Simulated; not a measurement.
# C₂H₆S₂Zn: a spread of methods and bases

Aim: run C₂H₆S₂Zn under a spread of inputs, and see what each costs and gives.

Computed with an electronic-structure code, Gaussian basis. Level: the settings change from run to run.

**1. The geometry**

The structure was relaxed beforehand with PBE0-D4 in a triple-zeta def2 set.

SMILES `C[S][Zn][S]C`, 11 atoms, charge 0, spin multiplicity 1.

Atoms are counted from 1 here; the program's logs count them from 0.

Bond lengths: C1–S2 1.824 Å, C1–H6 1.089 Å, C1–H7 1.089 Å, C1–H8 1.090 Å, S2–Zn3 2.161 Å, Zn3–S4 2.161 Å, S4–C5 1.824 Å, C5–H9 1.090 Å, C5–H10 1.089 Å, C5–H11 1.089 Å. Angles: S2–C1–H6 111.7°, S2–C1–H7 111.8°, S2–C1–H8 106.3°, H6–C1–H7 109.9°, H6–C1–H8 108.5°, H7–C1–H8 108.5°, C1–S2–Zn3 102.4°, S2–Zn3–S4 179.2°, Zn3–S4–C5 102.4°, S4–C5–H9 106.3°, S4–C5–H10 111.7°, S4–C5–H11 111.8°, H9–C5–H10 108.5°, H9–C5–H11 108.5°, H10–C5–H11 109.9°.

**2. PBEsol/cc-pVTZ**

Set apart from the defaults: a grid of angular degree 11, the search for lower states set to light.

The input, in.yaml:

```yaml
crystal:
  periodic: [false, false, false]
  atoms:
    - {symbol: C, position_ang: [-1.425918, 2.330102, -0.875584]}
    - {symbol: S, position_ang: [0.155376, 1.779272, -1.599506]}
    - {symbol: Zn, position_ang: [0.272197, -0.277477, -0.945947]}
    - {symbol: S, position_ang: [0.397706, -2.342658, -0.321252]}
    - {symbol: C, position_ang: [1.318499, -2.220635, 1.248868]}
    - {symbol: H, position_ang: [-2.267657, 1.757771, -1.262107]}
    - {symbol: H, position_ang: [-1.412108, 2.279546, 0.212030]}
    - {symbol: H, position_ang: [-1.551499, 3.371718, -1.171222]}
    - {symbol: H, position_ang: [1.420718, -3.239049, 1.623708]}
    - {symbol: H, position_ang: [2.314215, -1.805567, 1.101340]}
    - {symbol: H, position_ang: [0.778491, -1.633033, 1.989661]}
basis:
  gaussian: {orbitals: cc-pVTZ, final_grid: {core_spheres: 5, valence_spheres: 4, degree: 11}}
hamiltonian: {xc: {name: PBEsol}}
scf: {lower_state_search: light}
output: {forces: true}
```

Launch:

```bash
dft run in.yaml --threads 2 --pin off --events-out ev --progress --plain --max-ram 32768MiB --backend cuda --devices 0, --max-vram 18GiB
```

The log of the run (excerpt; [...] marks lines left out):

```text
Functional definition: PBEsol
  name "PBEsol"
  cite "Perdew et al., Phys. Rev. Lett. 100, 136406 (2008) doi:10.1103/PhysRevLett.100.136406"
  cite "Perdew, Burke & Ernzerhof, Phys. Rev. Lett. 77, 3865 (1996) doi:10.1103/PhysRevLett.77.3865"
  parent pbesol
[...]
1734 factors; their error is unknown
[...]
mean field -72165.82974814 eV, -2652.0453274878 hartree, gradient 6.3e-5 eV, S^2 0.000000; 0 other end points of the search recorded, 0 dependent functions left out
[...]
reference -72165.82977621 eV, -2652.0453285195 hartree; 40, 40 occupied and 240, 240 virtual orbitals, 1734 factors
Total energy: -72165.82977621 eV, -2652.0453285195 hartree
Atom 0 at    -1.425918     2.330102    -0.875584 Å, force    -0.025090    -0.082302    -0.171330 eV/Å
Atom 1 at     0.155376     1.779272    -1.599506 Å, force     0.237296    -0.284045     0.033141 eV/Å
Atom 2 at     0.272197    -0.277477    -0.945947 Å, force     0.008334    -0.007844    -0.027710 eV/Å
Atom 3 at     0.397706    -2.342658    -0.321252 Å, force    -0.178840     0.224092    -0.235651 eV/Å
Atom 4 at     1.318499    -2.220635     1.248868 Å, force     0.117105    -0.012203    -0.151742 eV/Å
Atom 5 at    -2.267657     1.757771    -1.262107 Å, force    -0.201704    -0.192825    -0.047981 eV/Å
Atom 6 at    -1.412108     2.279546     0.212030 Å, force     0.003537     0.049482     0.390609 eV/Å
Atom 7 at    -1.551499     3.371718    -1.171222 Å, force     0.017226     0.282865    -0.112705 eV/Å
Atom 8 at     1.420718    -3.239049     1.623708 Å, force    -0.000403    -0.299916     0.053546 eV/Å
Atom 9 at     2.314215    -1.805567     1.101340 Å, force     0.224864     0.169225    -0.031589 eV/Å
Atom 10 at     0.778491    -1.633033     1.989661 Å, force    -0.202324     0.153472     0.301412 eV/Å
Dipole moment:    -0.108724     0.110689     0.377343 e Å
```

Run time: 8.5 s. Hardware: 1 × H100 (card shared with other runs) with 2 threads of AMD EPYC 7R13, shared host; peak host memory 0.82 GiB.

Largest force 0.394 eV/Å, dipole 1.96 D.

**3. CCSD/STO-3G**

This run has relativity set to none, high accuracy.

Edit in.yaml of step 2 so:

```diff
@@ -15,5 +15,5 @@
 basis:
-  gaussian: {orbitals: cc-pVTZ, final_grid: {core_spheres: 5, valence_spheres: 4, degree: 11}}
-hamiltonian: {xc: {name: PBEsol}}
-scf: {lower_state_search: light}
-output: {forces: true}
+  gaussian: {orbitals: STO-3G}
+hamiltonian: {xc: {name: HF}, pseudopotentials: {relativity: none}}
+correlation: {method: ccsd}
+accuracy: high
```

Launch:

```bash
dft run in.yaml --threads 2 --pin off --events-out ev --progress --plain --max-ram 32768MiB --backend cpu
```

The log of the run (excerpt; [...] marks lines left out):

```text
Functional definition: HF
  name "HF"
  cite "Fock, Z. Phys. 61, 126 (1930) doi:10.1007/BF01340294"
  parent pbe
[...]
939 factors; integrals over basis functions are off by at most 1.2e-7 eV
[...]
mean field -71346.11696477 eV, -2621.9214383204 hartree, gradient 8.0e-8 eV, S^2 0.000000; 3 other end points of the search recorded, 0 dependent functions left out; unrestricted orbitals would lower it
[...]
determinant -71346.11696477 eV, -2621.9214383204 hartree, with singles and doubles -71355.25554826 eV, -2622.2572750691 hartree
determinant -71343.51238303 eV, -2621.8257217067 hartree, with singles and doubles -71355.70006716 eV, -2622.2736108376 hartree
determinant -71346.11696477 eV, -2621.9214383204 hartree, with singles and doubles -71355.18899466 eV, -2622.2548292696 hartree
determinant -71343.51238303 eV, -2621.8257217067 hartree, with singles and doubles -71357.57728544 eV, -2622.3425973368 hartree
[...]
unrestricted determinant -71350.92514786 eV, -2622.0981357897 hartree, S^2 1.8161
17 core orbitals not correlated: weight in the atoms' cores, before any rotation towards them, 1.000 or more for the frozen orbitals, at most 0.000 for the correlated occupied ones
reference -71343.51238303 eV, -2621.8257217067 hartree; 23, 23 occupied and 12, 12 virtual orbitals, 939 factors
second order -10.08141955 eV of doubles, -0.00000000 eV of singles
cycle   1  -10.07635372 eV  change    -1.5e0 eV  update   2.2e-1
[...]
cycle 189  -14.06491903 eV  change   -1.8e-9 eV  update  6.4e-10
WARN: the results are in doubt because among natural orbitals full CI differs from the method by +0.265 eV
Total energy: -71357.57730205 eV, -2622.3425979474 hartree
In doubt: among natural orbitals full CI differs from the method by +0.265 eV
```

Wall time 40 s (2 threads of AMD EPYC 7R13, shared host); peak memory 0.34 GiB.

T1 0.041 (high: a single determinant is a poor start). The log holds a warning on this run.

**4. PBE0-DH/ANO-RCC-VTZP**

Options: finite nuclei.

Edit in.yaml of step 3 so:

```diff
@@ -15,5 +15,3 @@
 basis:
-  gaussian: {orbitals: STO-3G}
-hamiltonian: {xc: {name: HF}, pseudopotentials: {relativity: none}}
-correlation: {method: ccsd}
-accuracy: high
+  gaussian: {orbitals: ANO-RCC-VTZP, nuclear_model: gaussian}
+hamiltonian: {xc: {name: PBE0-DH}}
```

Launch:

```bash
dft run in.yaml --threads 2 --pin off --events-out ev --progress --plain --max-ram 32768MiB --backend cuda --devices 0, --max-vram 18GiB
```

The log of the run (excerpt; [...] marks lines left out):

```text
Functional definition: PBE0-DH
  name "PBE0-DH"
  cite "Brémond & Adamo, J. Chem. Phys. 135, 024106 (2011) doi:10.1063/1.3604569"
  cite "Perdew, Burke & Ernzerhof, Phys. Rev. Lett. 77, 3865 (1996) doi:10.1103/PhysRevLett.77.3865"
[...]
1643 factors; integrals over basis functions are off by at most 1.2e-3 eV
[...]
mean field -72750.17585397 eV, -2673.5196507932 hartree, gradient 8.9e-6 eV, S^2 0.000000; 0 other end points of the search recorded, 0 dependent functions left out
17 core orbitals not correlated: weight in the atoms' cores, before any rotation towards them, 1.000 or more for the frozen orbitals, at most 0.000 for the correlated occupied ones
reference -72750.17589215 eV, -2673.5196521963 hartree; 23, 23 occupied and 231, 231 virtual orbitals, 1643 factors
second order -51.41465989 eV of doubles, -0.00000000 eV of singles
Total energy: -72756.60272464 eV, -2673.7558339339 hartree
Relativity: scalar
```

Run time: 11 s. Hardware: 1 × H100 (card shared with other runs) with 2 threads of AMD EPYC 7R13, shared host; peak host memory 1.4 GiB.

**5. B97/def2-TZVPD**

This run has a point charge of -1.00 e beside it.

Edit in.yaml of step 4 so:

```diff
@@ -15,3 +15,3 @@
 basis:
-  gaussian: {orbitals: ANO-RCC-VTZP, nuclear_model: gaussian}
-hamiltonian: {xc: {name: PBE0-DH}}
+  gaussian: {orbitals: def2-TZVPD, point_charges: [{charge: -1.00, position_ang: [5.365, 0.690, -0.073]}]}
+hamiltonian: {xc: {name: B97}}
```

Same command.

The log of the run (excerpt; [...] marks lines left out):

```text
Functional definition: B97
  name "B97"
  cite "Becke, J. Chem. Phys. 107, 8554 (1997) doi:10.1063/1.475007"
[...]
      + integral(e_c_pw_opposite_spin*poly(b97_u_opposite, cos0, cos1, cos2))
1783 factors; their error is unknown
[...]
mean field -72259.93897711 eV, -2655.5037778628 hartree, gradient 5.7e-5 eV, S^2 0.000000; 0 other end points of the search recorded, 0 dependent functions left out
reference -72259.93902220 eV, -2655.5037795201 hartree; 40, 40 occupied and 231, 231 virtual orbitals, 1783 factors
Total energy: -72259.93902220 eV, -2655.5037795201 hartree
```

Run time: 10 s. Hardware: 1 × H100 (card shared with other runs) with 2 threads of AMD EPYC 7R13, shared host; peak host memory 0.9 GiB.

**6. r2SCAN0/aug-cc-pVDZ**

Options: charge +1, multiplicity 2, restricted open-shell orbitals, atoms shaken by 0.08 Å, a grid of angular degree 47, D3(BJ) dispersion, the search for lower states set to off.

The input, in.yaml:

```yaml
crystal:
  periodic: [false, false, false]
  atoms:
    - {symbol: C, position_ang: [-1.539375, 2.295806, -0.827363]}
    - {symbol: S, position_ang: [0.163818, 1.811502, -1.555513]}
    - {symbol: Zn, position_ang: [0.265685, -0.384236, -0.799332]}
    - {symbol: S, position_ang: [0.256378, -2.379522, -0.443715]}
    - {symbol: C, position_ang: [1.243000, -2.164317, 1.201076]}
    - {symbol: H, position_ang: [-2.288493, 1.754808, -1.225675]}
    - {symbol: H, position_ang: [-1.272798, 2.319996, 0.144391]}
    - {symbol: H, position_ang: [-1.535791, 3.369771, -1.260276]}
    - {symbol: H, position_ang: [1.470142, -3.256504, 1.581456]}
    - {symbol: H, position_ang: [2.432738, -1.860872, 1.071229]}
    - {symbol: H, position_ang: [0.778379, -1.563282, 2.135876]}
basis:
  gaussian: {orbitals: aug-cc-pVDZ, final_grid: {core_spheres: 20, valence_spheres: 16, degree: 47}}
total_charge: 1
magnetization: {spin_polarized: false, initial_magnetization: 1}
hamiltonian: {xc: {name: r2SCAN0}, dispersion: d3bj}
scf: {lower_state_search: off}
output: {forces: true}
```

Launch:

```bash
dft run in.yaml --threads 2 --pin off --events-out ev --progress --plain --max-ram 32768MiB --backend cpu
```

The log of the run (excerpt; [...] marks lines left out):

```text
Warning: the engine holds no damping parameters fitted to this dispersion correction and functional, so the run takes those fitted to r2scan0 beside the three-body term, which d3bj leaves out (hamiltonian.dispersion, under Limitations)
Functional definition: r2SCAN0
  name "r2SCAN0"
  cite "Bursch, Neugebauer, Ehlert & Grimme, J. Chem. Phys. 156, 134105 (2022) doi:10.1063/5.0086040"
  cite "Furness, Kaplan, Ning, Perdew & Sun, J. Phys. Chem. Lett. 11, 8208 (2020) doi:10.1021/acs.jpclett.0c02405"
  cite "Furness, Kaplan, Ning, Perdew & Sun, J. Phys. Chem. Lett. 11, 9248 (2020) doi:10.1021/acs.jpclett.0c03077"
  parent r2scan
[...]
2155 factors; integrals over basis functions are off by at most 1.0e-3 eV
[...]
mean field -72250.77818249 eV, -2655.1671248702 hartree, gradient 6.5e-6 eV, S^2 0.750000; 0 other end points of the search recorded, 0 dependent functions left out
[...]
reference -72250.77821207 eV, -2655.1671259571 hartree; 40, 39 occupied and 173, 174 virtual orbitals, 2155 factors
[...]
Atom 1 at     0.163818     1.811502    -1.555513 Å, force    -0.844599    -0.636207     0.503184 eV/Å
Atom 2 at     0.265685    -0.384236    -0.799332 Å, force     0.012790     2.128560    -0.807894 eV/Å
Atom 3 at     0.256378    -2.379522    -0.443715 Å, force     0.759627    -1.318582     2.028015 eV/Å
Atom 4 at     1.243000    -2.164317     1.201076 Å, force     2.899266    -1.018198     2.018723 eV/Å
Atom 5 at    -2.288493     1.754808    -1.225675 Å, force    -2.773865    -2.373006    -0.964157 eV/Å
Atom 6 at    -1.272798     2.319996     0.144391 Å, force     0.046595    -0.161224     3.833490 eV/Å
Atom 7 at    -1.535791     3.369771    -1.260276 Å, force    -0.621369    -1.660492     1.025776 eV/Å
Atom 8 at     1.470142    -3.256504     1.581456 Å, force    -1.068525     1.937249    -0.749395 eV/Å
Atom 9 at     2.432738    -1.860872     1.071229 Å, force    -3.263809    -0.158927    -0.133867 eV/Å
Atom 10 at     0.778379    -1.563282     2.135876 Å, force     0.717929    -1.307264    -2.612190 eV/Å
Dipole moment:    -0.243087     1.094631     0.110317 e Å
Checks for a lower state left out: stability, starts, cluster_reference, orbital_swaps, neighbouring_geometries, increment
```

Wall time 26 s (2 threads of AMD EPYC 7R13, shared host); peak memory 0.92 GiB.

Largest force 7.425 eV/Å.

(Continued in part 2 of 2.)
